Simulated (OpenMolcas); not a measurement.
# Er³⁺ among point charges: CASSCF levels and susceptibility, part 2 of 2

How does a field of 6 point charges split the states of Er³⁺, and what χT follows?

OpenMolcas 26.06; ANO-RCC-VDZP, DKH2, active space 11 electrons in 7 orbitals (4f), orbitals: highest spin of each parity. Surroundings: 6 point charges of -1.5 e arranged as a trigonal antiprism (D3d), 3.01 Å from the ion, with a polar angle of 62.4° against the regular 54.74°. The steps go on from the part before.

## 5. State interaction with spin-orbit coupling

The input, a.inp:

```
&RASSI
NrOfJobIphs=2 30 64
1 2 3 4 5 6 7 8 9 10 11 12 13 14 15 16 17 18 19 20 21 22 23 24 25 26 27
28 29 30
1 2 3 4 5 6 7 8 9 10 11 12 13 14 15 16 17 18 19 20 21 22 23 24 25 26 27
28 29 30 31 32 33 34 35 36 37 38 39 40 41 42 43 44 45 46 47 48 49 50 51
52 53 54 55 56 57 58 59 60 61 62 63 64
IphNames
JOB001
JOB002
EJob
SpinOrbit
DIPRint=1.0
SOCoupling=1000.0
Subsets=2
Property=9
'ANGMOM' 1 'ANGMOM' 2 'ANGMOM' 3 'MLTPL  1' 1 'MLTPL  1' 2 'MLTPL  1' 3
'AMFI' 1 'AMFI' 2 'AMFI' 3
SOProperty=3
'ANGMOM' 1 'ANGMOM' 2 'ANGMOM' 3
```

Output:

```text
SPIN-FREE ENERGIES:
  (Shifted by EMIN (a.u.) =     -13077.6944800153)

 SF State       Relative EMIN(au)   Rel lowest level(eV)    D:o, cm**(-1)      L_eff

     1             0.0000000000        0.0000000000              0.0000         6.0
     2             0.0000004051        0.0000110241              0.0889         6.0
     3             0.0003804194        0.0103517386             83.4924         6.0
     4             0.0003804194        0.0103517386             83.4924         6.0
     5             0.0006999411        0.0190463664            153.6193         6.0
     6             0.0006999411        0.0190463664            153.6193         6.0
     7             0.0008661600        0.0235694151            190.1002         6.0
     8             0.0009964468        0.0271146986            218.6948         6.0
     9             0.0010818573        0.0294388362            237.4402         6.0
    10             0.0010818573        0.0294388362            237.4402         6.0
    11             0.0011609965        0.0315923254            254.8093         6.0
    12             0.0011609972        0.0315923435            254.8094         6.0
    13             0.0011903343        0.0323906453            261.2482         6.0
    31             0.0818641210        2.2276362168          17967.0978         5.0
    32             0.0818771903        2.2279918493          17969.9662         5.0
    33             0.0818771903        2.2279918493          17969.9662         5.0
    34             0.0819151893        2.2290258542          17978.3060         5.0
    35             0.0819151893        2.2290258542          17978.3060         5.0
    36             0.0819774638        2.2307204319          17991.9737         5.0
    37             0.0819804080        2.2308005454          17992.6198         5.0
    38             0.0820818751        2.2335616061          18014.8893         5.0
    39             0.0820818751        2.2335616061          18014.8893         5.0
    40             0.0822436536        2.2379638250          18050.3956         5.0
    41             0.0822436536        2.2379638250          18050.3956         5.0
    14             0.0827612372        2.2520479907          18163.9920         3.0
    15             0.0829465478        2.2570905487          18204.6630         3.0
    16             0.0829465488        2.2570905784          18204.6632         3.0
    17             0.0834441960        2.2706322479          18313.8842         0.0
    18             0.0834764961        2.2715111788          18320.9732         3.0
    19             0.0834764961        2.2715111788          18320.9732         3.0
    20             0.0841278327        2.2892349498          18463.9251         3.0
    21             0.0841980934        2.2911468406          18479.3455         3.0
    42             0.1084332494        2.9506190303          23798.3474         4.0
    43             0.1085098895        2.9527045138          23815.1680         4.0
    44             0.1085098903        2.9527045371          23815.1682         4.0
    45             0.1087479586        2.9591827051          23867.4181         4.0
    46             0.1087479586        2.9591827051          23867.4181         4.0
    47             0.1091657129        2.9705503774          23959.1046         4.0
    48             0.1091715872        2.9707102268          23960.3939         4.0
    49             0.1097781239        2.9872149322          24093.5133         4.0
Eigenvalues of complex Hamiltonian:
   -----------------------------------
  (Shifted by EMIN (a.u.) =     -13077.6944800153)

 SO State       Relative EMIN(au)   Rel lowest level(eV)    D:o, cm**(-1)     J-value

     1            -0.0371182367        0.0000000000              0.0000         2.3
     2            -0.0371182367        0.0000000000              0.0000         2.3
     3            -0.0367870599        0.0090117798             72.6849         4.2
     4            -0.0367870599        0.0090117798             72.6849         4.2
     5            -0.0364978932        0.0168804068            136.1497         5.4
     6            -0.0364978932        0.0168804068            136.1497         5.4
     7            -0.0362650765        0.0232156720            187.2470         6.2
     8            -0.0362650765        0.0232156720            187.2470         6.2
     9            -0.0360838198        0.0281479174            227.0283         6.9
    10            -0.0360838198        0.0281479174            227.0283         6.9
    11            -0.0359347793        0.0322035157            259.7389         7.0
    12            -0.0359347793        0.0322035157            259.7389         7.0
    13            -0.0358705911        0.0339501667            273.8266         7.3
    14            -0.0358705911        0.0339501667            273.8266         7.3
    15            -0.0358302660        0.0350474695            282.6769         7.3
    16            -0.0358302660        0.0350474695            282.6769         7.3
    17            -0.0066990294        0.8277487984           6676.2443         2.1
    18            -0.0066990294        0.8277487984           6676.2443         2.1
    19            -0.0063566084        0.8370665504           6751.3970         3.9
    20            -0.0063566084        0.8370665504           6751.3970         3.9
    21            -0.0060834978        0.8444982666           6811.3379         4.9
    22            -0.0060834978        0.8444982666           6811.3379         4.9
    23            -0.0058835338        0.8499395653           6855.2249         5.6
    24            -0.0058835338        0.8499395653           6855.2249         5.6
    25            -0.0057337673        0.8540149196           6888.0949         6.0
    26            -0.0057337673        0.8540149196           6888.0949         6.0
    27            -0.0056439134        0.8564599692           6907.8155         6.3
    28            -0.0056439134        0.8564599692           6907.8155         6.3
    29            -0.0055983344        0.8577002374           6917.8189         6.4
    30            -0.0055983344        0.8577002374           6917.8189         6.4
    31             0.0120319086        1.3374435874          10787.2100         1.9
    32             0.0120319086        1.3374435874          10787.2100         1.9
    33             0.0123348955        1.3456882815          10853.7080         3.5
    34             0.0123348955        1.3456882815          10853.7080         3.5
    35             0.0125664117        1.3519881593          10904.5199         4.4
    36             0.0125664117        1.3519881593          10904.5199         4.4
    37             0.0127272933        1.3563659707          10939.8293         5.0
    38             0.0127272933        1.3563659707          10939.8293         5.0
    39             0.0128272762        1.3590866429          10961.7730         5.3
    40             0.0128272762        1.3590866429          10961.7730         5.3
    41             0.0128758686        1.3604089094          10972.4378         5.4
Weights of the five most important spin-orbit-free states for each spin-orbit state.

 SO State  Total energy (au)           Spin-free states, spin, and weights
 -------------------------------------------------------------------------------------------------------
    1        -0.037118       2 1.5  0.4865    1 1.5  0.4863   51 0.5  0.0118   52 0.5  0.0118    6 1.5  0.0008
    2        -0.037118       2 1.5  0.4865    1 1.5  0.4863   52 0.5  0.0118   51 0.5  0.0118    6 1.5  0.0008
    3        -0.036787       4 1.5  0.3823    3 1.5  0.3823    1 1.5  0.1006    2 1.5  0.1003   53 0.5  0.0109
    4        -0.036787       4 1.5  0.3823    3 1.5  0.3823    1 1.5  0.1006    2 1.5  0.1003   53 0.5  0.0109
    5        -0.036498       6 1.5  0.2859    5 1.5  0.2859    3 1.5  0.1719    4 1.5  0.1719    2 1.5  0.0151
    6        -0.036498       6 1.5  0.2859    5 1.5  0.2859    3 1.5  0.1719    4 1.5  0.1719    2 1.5  0.0151
    7        -0.036265       7 1.5  0.2233    5 1.5  0.2142    6 1.5  0.2142    8 1.5  0.2089    4 1.5  0.0426
    8        -0.036265       7 1.5  0.2233    5 1.5  0.2142    6 1.5  0.2142    8 1.5  0.2089    4 1.5  0.0426
    9        -0.036084       7 1.5  0.3306   10 1.5  0.1518    9 1.5  0.1518    8 1.5  0.1138    6 1.5  0.0900
   10        -0.036084       7 1.5  0.3306   10 1.5  0.1518    9 1.5  0.1518    8 1.5  0.1138    6 1.5  0.0900
   11        -0.035935       9 1.5  0.2357   10 1.5  0.2357    8 1.5  0.2231   11 1.5  0.1153   12 1.5  0.1153
   12        -0.035935       9 1.5  0.2357   10 1.5  0.2357    8 1.5  0.2231   11 1.5  0.1153   12 1.5  0.1153
```

These steps took 26 s in all on 1 thread of Arm Neoverse V1, shared host.

Spin-free states:

| state | degeneracy | E (cm-1) | free-ion L (%) |
| --- | --- | --- | --- |
| quartet | 2 | 0 | I (100) |
| 4E | 2 | 83 | I (100) |
| 4E | 2 | 154 | I (100) |
| 4A1 | 1 | 190 | I (100) |
| 4A2 | 1 | 219 | I (100) |
| 4E | 2 | 237 | I (100) |
| 4E | 2 | 255 | I (100) |
| 4A1 | 1 | 261 | I (100) |
| 2A2 | 1 | 17967 | H (100) |
| 2E | 2 | 17970 | H (100) |
| 2E | 2 | 17978 | H (100) |
| 2A2 | 1 | 17992 | H (100) |
| 2A1 | 1 | 17993 | H (100) |
| 2E | 2 | 18015 | H (100) |
| 2E | 2 | 18050 | H (100) |
| 4A2 | 1 | 18164 | F (100) |
| 4E | 2 | 18205 | F (100) |
| 4A1 | 1 | 18314 | S (100) |
| 4E | 2 | 18321 | F (100) |
| 4A1 | 1 | 18464 | F (100) |
| 4A2 | 1 | 18479 | F (100) |
| 2A1 | 1 | 23798 | G (100) |
| 2E | 2 | 23815 | G (100) |
| 2E | 2 | 23867 | G (100) |

With spin-orbit coupling:

```
E (cm-1)  Degeneracy  Label  2S+1     J  abs mJ (%)                g
     0.0           2   E3/2     4  7.50  15/2 (100)  0.00 0.00 17.93
    72.7           2   E1/2     4  7.50   13/2 (98)  0.02 0.02 15.44
   136.1           2   E1/2     4  7.50   11/2 (96)  0.00 0.00 12.86
   187.2           2   E3/2     4  7.50    9/2 (91)  0.00 0.00 10.14
   227.0           2   E1/2     4  7.50    7/2 (73)   5.62 5.62 6.14
   259.7           2   E1/2     4  7.50    5/2 (77)   3.74 5.42 5.42
   273.8           2   E3/2     4  7.50    3/2 (91)   0.00 0.00 4.20
   282.7           2   E1/2     4  7.50    1/2 (74)   1.00 9.36 9.36
    6676           2   E1/2     4  6.50  13/2 (100)  0.00 0.00 14.37
    6751           2   E1/2     4  6.50   11/2 (98)  0.00 0.00 12.06
    6811           2   E3/2     4  6.50    9/2 (96)   0.00 0.00 9.69
    6855           2   E1/2     4  6.50    7/2 (91)   2.10 2.10 7.08
    6888           2   E1/2     4  6.50    5/2 (90)   1.99 1.99 4.81
    6908           2   E3/2     4  6.50    3/2 (96)   0.00 0.00 3.56
    6918           2   E1/2     4  6.50    1/2 (87)   0.97 7.63 7.63
   10787           2   E1/2     4  5.50  11/2 (100)  0.00 0.00 10.78
   10854           2   E3/2     4  5.50    9/2 (99)   0.00 0.00 8.76
   10905           2   E1/2     4  5.50    7/2 (97)   0.69 0.69 6.68
   10940           2   E1/2     4  5.50    5/2 (96)   0.63 0.63 4.67
   10962           2   E3/2     4  5.50    3/2 (99)   0.00 0.00 3.02
   10972           2   E1/2     4  5.50    1/2 (94)   0.92 5.83 5.83
   13560           2   E3/2     4  4.50    9/2 (99)   0.00 0.00 7.07
   13620           2   E1/2     4  4.50    7/2 (93)   0.94 0.94 5.17
   13667           2   E1/2     4  4.50    5/2 (89)   0.78 0.78 3.29
```

The table of states holds 24 of 58 computed; the rest, higher up, is left out. Principal g values are given for doublets only; a zero marks a field direction without first-order Zeeman splitting.

Powder χT (cm³ K/mol): 10.10 at 2 K, 10.18 at 5 K, 10.31 at 10 K, 10.56 at 20 K, 11.00 at 50 K, 11.25 at 100 K, 11.34 at 150 K, 11.38 at 200 K, 11.40 at 250 K, 11.41 at 300 K.

## 6. Outcome

The summary covers parts 1 to 2.

| quantity | value |
| --- | --- |
| method | CASSCF |
| spin-free ground state | quartet, 2-fold in its orbital part |
| first state of the same spin within the active space | 4E at 83.4 cm⁻¹ |
| lowest level | 2-fold E3/2, g = 0.00, 0.00, 17.93 |
| next level | 72.7 cm⁻¹ |
| χT at 300 K | 11.41 cm³ K/mol |
| effective moment at 300 K | 9.55 μB |

**Reading.** The spin-free ground state (quartet) comes to 100 % from free-ion I terms and keeps the highest spin of the shell. The doublets rest on orbitals optimised for another spin in at least one step, which raises them against the optimised states. Not all states of the active space went into the spin-orbit step. High states of lower spin are left out of the spin-orbit mixing, and CASSCF puts spin-flip levels too high. Point charges carry no covalency, so the field is a model and not that of real ligands.
